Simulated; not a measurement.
# V3Te8Mo: what a guessed cell relaxes into

Where does this trial cell of V3Te8Mo go when cell and atoms are let free, and does the end survive a random kick?

Method: DFT PBE, scalar-relativistic, plane waves, PAW.

## 1. The starting structure

The structure is trigonal, space group P-3m1 (No. 164). The conventional cell has a = 3.709 Å, b = 3.709 Å, c = 28.218 Å, α = 90.00°, β = 90.00°, γ = 120.00°. V (site symmetry 3m) has 6 Te at 2.76 Å as nearest neighbours. V (site symmetry -3m) is surrounded by 6 Te at 2.76 Å. Te (site symmetry 3m) is surrounded by 3 V at 2.76 Å. Te (site symmetry 3m) has 3 Mo at 2.76 Å as nearest neighbours. Around Mo (site symmetry -3m) lie 6 Te at 2.76 Å.

Coordinates:

```xyz
12
Lattice="3.7088 0.0000 0.0000 -1.8544 3.2119 0.0000 0.0000 0.0000 28.2176" Properties=species:S:1:pos:R:3 pbc="T T T"
V     0.0000    0.0000    7.0544
V     0.0000    0.0000   14.1088
V     0.0000    0.0000   21.1632
Te    1.8544    1.0706    5.3206
Te    1.8544    1.0706   12.3750
Te    1.8544    1.0706   19.4294
Te    1.8544    1.0706   26.4838
Te    0.0000    2.1412    1.7338
Te    0.0000    2.1412    8.7882
Te    0.0000    2.1412   15.8426
Te    0.0000    2.1412   22.8970
Mo    0.0000    0.0000    0.0000
```

The start is an ordering of an alloy on its end members' structure types: elements ordered on the sites of the VTe2 type, V/Mo on V (P-3m1, No. 164).

## 2. A first look at the guess

input.yaml reads:

```yaml
crystal:
  lattice:
    - [3.70875366, 0.0, 0.0]
    - [-1.85437683, 3.21187489, 0.0]
    - [0.0, 0.0, 28.21760033]
  atoms:
    - { symbol: V, position: [0.0, 0.0, 0.25], spin: -2.0 }
    - { symbol: V, position: [0.0, 0.0, 0.5], spin: -2.0 }
    - { symbol: V, position: [0.0, 0.0, 0.75], spin: 2.0 }
    - { symbol: Te, position: [0.66666667, 0.33333333, 0.18855625] }
    - { symbol: Te, position: [0.66666667, 0.33333333, 0.43855625] }
    - { symbol: Te, position: [0.66666667, 0.33333333, 0.68855625] }
    - { symbol: Te, position: [0.66666667, 0.33333333, 0.93855625] }
    - { symbol: Te, position: [0.33333333, 0.66666667, 0.06144375] }
    - { symbol: Te, position: [0.33333333, 0.66666667, 0.31144375] }
    - { symbol: Te, position: [0.33333333, 0.66666667, 0.56144375] }
    - { symbol: Te, position: [0.33333333, 0.66666667, 0.81144375] }
    - { symbol: Mo, position: [0.0, 0.0, 0.0] }
basis:
  ecutwfc: 420
kpoints:
  mp_grid: { grid: [6, 6, 1] }
hamiltonian:
  xc: pbe
scf:
  occupations: { method: gaussian, width: 0.1 }
  lower_state_search: "off"
output:
  forces: true
  stress: true
  eigenvalues: true
  populations: true
magnetization:
  spin_polarized: true
```

The run is started by

```
> dft run input.yaml --threads 4 --pin off --max-ram 8192MiB --backend cpu --events-out ev --progress --plain --runs-dir out
```

The program printed:

```text
[... 64 lines left out ...]
SCF 1 converged in 32 iterations: F = -69535.718300 eV  dr2 = 1.16e-8
SCF converged after 32 iterations
Magnetization: -1.2061 μB (89.8970 up, 91.1030 down)
Absolute magnetization: 5.5572 μB (∫|ρ↑−ρ↓|, with the PAW one-centre terms)
Spin contamination: 1.5697 ħ² per cell (⟨S²⟩ above its minimum at these occupations)
Per-site moments (μB) at R_I (Å): [(-1.3570294252458777, 1.136510263104948), (-1.3295497019637565, 1.1365102631049482), (1.3435336843760377, 1.1365102631049482), (0.10127870861475288, 1.136510263104948), (0.10173204212395805, 1.1365102631049482), (-0.10019076106348714, 1.1365102631049482), (-0.000921228158807462, 1.1365102631049482), (0.0010668000540748962, 1.1365102631049482), (0.1023605473455547, 1.1365102631049484), (0.09865114165022575, 1.1365102631049482), (-0.10208992664420709, 1.1365102631049482), (-0.001246258495212492, 1.1365102631049482)]
Free energy (F): -69535.718300 eV
Harris-Foulkes:  -69535.718300 eV  (|F-HF|=1.04e-8)
Internal energy: -69535.673537 eV  (E = F + TS)
E sigma→0 (E₀):  -69535.695918 eV
Entropy (-TS):   -0.044763 eV (-3.730 meV/atom)
Fermi energy:    9.855560 eV
--- Per-component energies (eV) ---
  E_band       = -2875.419005
  E_kinetic    = 2882.109207
  E_local      = -16909.682956  (includes V_loc(G=0)·N_el)
  E_nonlocal   = -2468.286639
  E_hartree    = 9477.023315
  E_xc         = -1563.079424
  E_vxc        = -1550.022817  (∫ρ·V_xc dr)
  E_paw        = -43842.891441  (= ΣΔE_a)
  E_vpaw       = -3783.582975  (= ΣTr[D̂ρ^β])
  E_aug_tail   = -0.000520  (compensation charges beyond the density's cutoff)
  E_ewald      = -17110.865079
  E_smearing   = -0.044763  (= −TS)
  E_closure    = -0.000000  (closes the sum)
  Σ components = -69535.718300   (vs F -69535.718300, Δ=0.00e0)
--- Forces (eV/Å), atoms counted from 1 ---
  atom   1  V      0.00000000     0.00000000     0.00316571
  atom   2  V      0.00000000    -0.00000000     0.00521168
  atom   3  V     -0.00000000    -0.00000000    -0.00824308
  atom   4  Te     0.00000000    -0.00000000     0.39359751
  atom   5  Te     0.00000000    -0.00000000     0.39052739
  atom   6  Te     0.00000000    -0.00000000     0.41784857
  atom   7  Te    -0.00000000    -0.00000000    -0.32547916
  atom   8  Te     0.00000000     0.00000000     0.32642199
  atom   9  Te    -0.00000000     0.00000000    -0.39881668
  atom  10  Te    -0.00000000     0.00000000    -0.40015921
  atom  11  Te    -0.00000000     0.00000000    -0.40396837
  atom  12  Mo    -0.00000000     0.00000000    -0.00010603
  max |Σ_I F_I| component: 3.22e-7 eV/Å
--- Stress (GPa, compression-positive) ---
       -2.189069      -0.000000      -0.000000
       -0.000000      -2.189069       0.000000
       -0.000000       0.000000      -1.311510
  P = ⅓ Tr σ = -1.8965 GPa (-18.965 kbar)
--- Band table (eV; the first three rows and the last of 14) ---
  k-point 0 ↑: bands = ["-55.2888", "-53.9323", "-53.9053", "-51.5813", "-29.1434", "-29.1434", "-29.0963", "-27.8168", "-27.8168", "-27.7864", "-27.7864", "-27.7318", "-27.7168", "-27.2759", "-27.2759", "-27.2627", "-27.2627", "-27.2064", "-27.2064", "-27.2003", "-27.2003", "-27.1730", "-27.1722", "-26.7882", "-26.7882", "-26.7734", "-26.7734", "-26.7668", "-26.7668", "-26.7662", "-26.7662", "-26.7658", "-26.7658", "-26.7462", "-26.7462", "-26.7325", "-26.7325", "-26.7192", "-26.7192", "-26.7172", "-26.7172", "-26.7153", "-26.7095", "-26.7095", "-26.7075", "-26.7075", "-26.7030", "-26.6985", "-26.6985", "-26.6964", "-26.6947", "-26.6939", "-26.6825", "-25.6738", "-25.6738", "-25.5732", "-2.9493", "-2.5031", "-2.4449", "-2.3400", "-2.0096", "-1.7152", "-1.5937", "-1.4686", "4.4791", "5.0710", "5.2307", "5.8853", "6.9100", "6.9100", "7.1754", "8.0076", "8.0076", "8.1807", "8.2387", "8.4687", "8.4687", "8.4818", "8.4818", "8.9271", "8.9271", "9.2063", "9.2063", "9.2987", "9.4126", "9.6207", "10.4896", "10.4896", "10.5587", "10.5587", "10.5765", "10.5765", "10.5939", "10.8170", "10.9154", "10.9154", "10.9742", "10.9742", "11.0825", "11.0825", "12.7564", "12.7564", "12.9893", "12.9893", "13.0583", "13.0583", "13.1339", "13.1339", "14.9841", "15.0895", "15.5086", "15.5970", "15.7003"]
  k-point 1 ↑: bands = ["-55.2885", "-53.9319", "-53.9049", "-51.5802", "-29.1484", "-29.1450", "-29.0970", "-27.8208", "-27.8185", "-27.7903", "-27.7881", "-27.7353", "-27.7204", "-27.2725", "-27.2721", "-27.2660", "-27.2600", "-27.2090", "-27.2085", "-27.2023", "-27.1998", "-27.1718", "-27.1706", "-26.7872", "-26.7858", "-26.7709", "-26.7707", "-26.7678", "-26.7668", "-26.7655", "-26.7649", "-26.7646", "-26.7633", "-26.7462", "-26.7439", "-26.7321", "-26.7320", "-26.7196", "-26.7191", "-26.7169", "-26.7149", "-26.7138", "-26.7105", "-26.7100", "-26.7090", "-26.7069", "-26.7016", "-26.6991", "-26.6984", "-26.6943", "-26.6934", "-26.6923", "-26.6810", "-25.6961", "-25.6774", "-25.5619", "-2.6220", "-2.1934", "-2.1400", "-2.0328", "-1.8270", "-1.4941", "-1.3743", "-1.2599", "4.8684", "5.4136", "5.5142", "6.1491", "6.2066", "7.0148", "7.0188", "7.3306", "7.5443", "7.6728", "8.0647", "8.1836", "8.3109", "8.4485", "8.4734", "8.5051", "8.5688", "8.6202", "8.7318", "8.7737", "8.9572", "9.1424", "9.3078", "9.4735", "9.7787", "9.8312", "10.2296", "10.4777", "10.5106", "10.5782", "10.6856", "10.8903", "11.1926", "11.3707", "11.3982", "11.4191", "11.6176", "11.9136", "12.0310", "12.1676", "12.4188", "12.6557", "12.7421", "12.8359", "15.8256", "15.9215", "16.0609", "16.1803", "16.2707"]
  k-point 2 ↑: bands = ["-55.2877", "-53.9311", "-53.9041", "-51.5781", "-29.1584", "-29.1481", "-29.0984", "-27.8290", "-27.8221", "-27.7984", "-27.7917", "-27.7421", "-27.7274", "-27.2740", "-27.2656", "-27.2645", "-27.2546", "-27.2146", "-27.2136", "-27.2027", "-27.1994", "-27.1696", "-27.1675", "-26.7870", "-26.7812", "-26.7715", "-26.7665", "-26.7663", "-26.7653", "-26.7653", "-26.7611", "-26.7608", "-26.7583", "-26.7460", "-26.7391", "-26.7327", "-26.7315", "-26.7207", "-26.7188", "-26.7176", "-26.7166", "-26.7107", "-26.7090", "-26.7079", "-26.7072", "-26.7055", "-26.7003", "-26.6983", "-26.6982", "-26.6909", "-26.6902", "-26.6891", "-26.6779", "-25.7408", "-25.6846", "-25.5393", "-1.8210", "-1.4700", "-1.3916", "-1.3123", "-1.2450", "-0.9668", "-0.8679", "-0.7807", "5.0854", "5.5124", "5.6995", "5.8223", "5.8633", "6.0131", "6.1379", "6.2087", "6.4109", "6.5869", "6.8351", "6.9249", "7.1551", "7.7500", "7.9341", "8.0626", "8.2680", "8.2978", "8.3140", "8.4582", "8.6361", "8.6843", "8.9083", "8.9799", "9.1857", "9.2754", "10.0504", "10.1322", "10.1938", "10.2374", "10.3539", "10.5173", "11.2918", "11.3221", "11.3277", "11.4623", "11.6659", "12.0546", "12.2121", "12.3820", "12.5559", "12.6806", "12.6904", "12.7907", "14.3872", "14.5160", "14.6895", "14.9851", "15.0641"]
  k-point 6 ↓: bands = ["-55.2805", "-55.2798", "-53.9241", "-51.5774", "-29.1511", "-29.1511", "-29.1503", "-29.1503", "-29.0948", "-29.0912", "-27.8230", "-27.8229", "-27.7450", "-27.2751", "-27.2587", "-27.2581", "-27.2560", "-27.2144", "-27.2136", "-27.2108", "-27.2014", "-27.1670", "-27.1662", "-26.7886", "-26.7860", "-26.7690", "-26.7650", "-26.7560", "-26.7548", "-26.7396", "-26.7391", "-26.7381", "-26.7379", "-26.7358", "-26.7354", "-26.7346", "-26.7343", "-26.7157", "-26.7154", "-26.7146", "-26.7124", "-26.7124", "-26.6995", "-26.6963", "-26.6949", "-26.6933", "-26.6933", "-26.6923", "-26.6922", "-26.6911", "-26.6722", "-26.6708", "-26.6695", "-25.7326", "-25.7326", "-25.5241", "-1.0447", "-1.0431", "-0.5242", "-0.4971", "-0.4131", "-0.3887", "-0.3855", "-0.3846", "5.1791", "5.2952", "5.2955", "5.6175", "5.7045", "5.8396", "5.9019", "5.9216", "5.9811", "5.9865", "6.0529", "6.0878", "6.5808", "6.8283", "6.8995", "6.9167", "6.9354", "7.0643", "7.5511", "7.5800", "7.6869", "7.7000", "7.8222", "7.8555", "9.7709", "9.7829", "9.8772", "9.8798", "9.8978", "9.9994", "10.0020", "10.1708", "10.1759", "11.1553", "11.2008", "11.2044", "11.3338", "11.3353", "11.6627", "11.6654", "11.9425", "11.9479", "12.2923", "12.2944", "13.6604", "14.2388", "14.2778", "15.2249", "15.2341"]
--- Löwdin populations: 12 sites ---
  site symbol       q [e]    m [muB]
     0      V     12.4519    -1.6036
     1      V     12.4530    -1.5715
     2      V     12.4523     1.5872
     3     Te     16.1903     0.2029
     4     Te     16.1696     0.2032
     5     Te     16.1702    -0.2017
     6     Te     15.8990    -0.0008
     7     Te     15.8986     0.0011
     8     Te     16.1710     0.2044
     9     Te     16.1698     0.1990
    10     Te     16.1898    -0.2043
    11     Mo     13.9872    -0.0015
  spilling = 0.004405 (of n_electrons = 181.000000)
```

It took 48 s on 4 threads of Intel Xeon at 2.70GHz, shared host; peak memory 1.3 GiB.

Site by site:

| atom | moment in the atom's sphere (μB) | Löwdin electrons |
| --- | --- | --- |
| V1 | -1.36 | 12.45 |
| V2 | -1.33 | 12.45 |
| V3 | 1.34 | 12.45 |
| Te4 | 0.10 | 16.19 |
| Te5 | 0.10 | 16.17 |
| Te6 | -0.10 | 16.17 |
| Te7 | 0.00 | 15.90 |
| Te8 | 0.00 | 15.90 |
| Te9 | 0.10 | 16.17 |
| Te10 | 0.10 | 16.17 |
| Te11 | -0.10 | 16.19 |
| Mo12 | 0.00 | 13.99 |

The Löwdin counts miss 0.80 of the 181 electrons, which the atomic orbitals do not span, so they are no charges.

Read-out: pressure -1.9 GPa, largest force 0.42 eV/Å, gap on this mesh none (metal). A cheap, loose relaxation comes first.

(Part 1 of 4 ends here.)
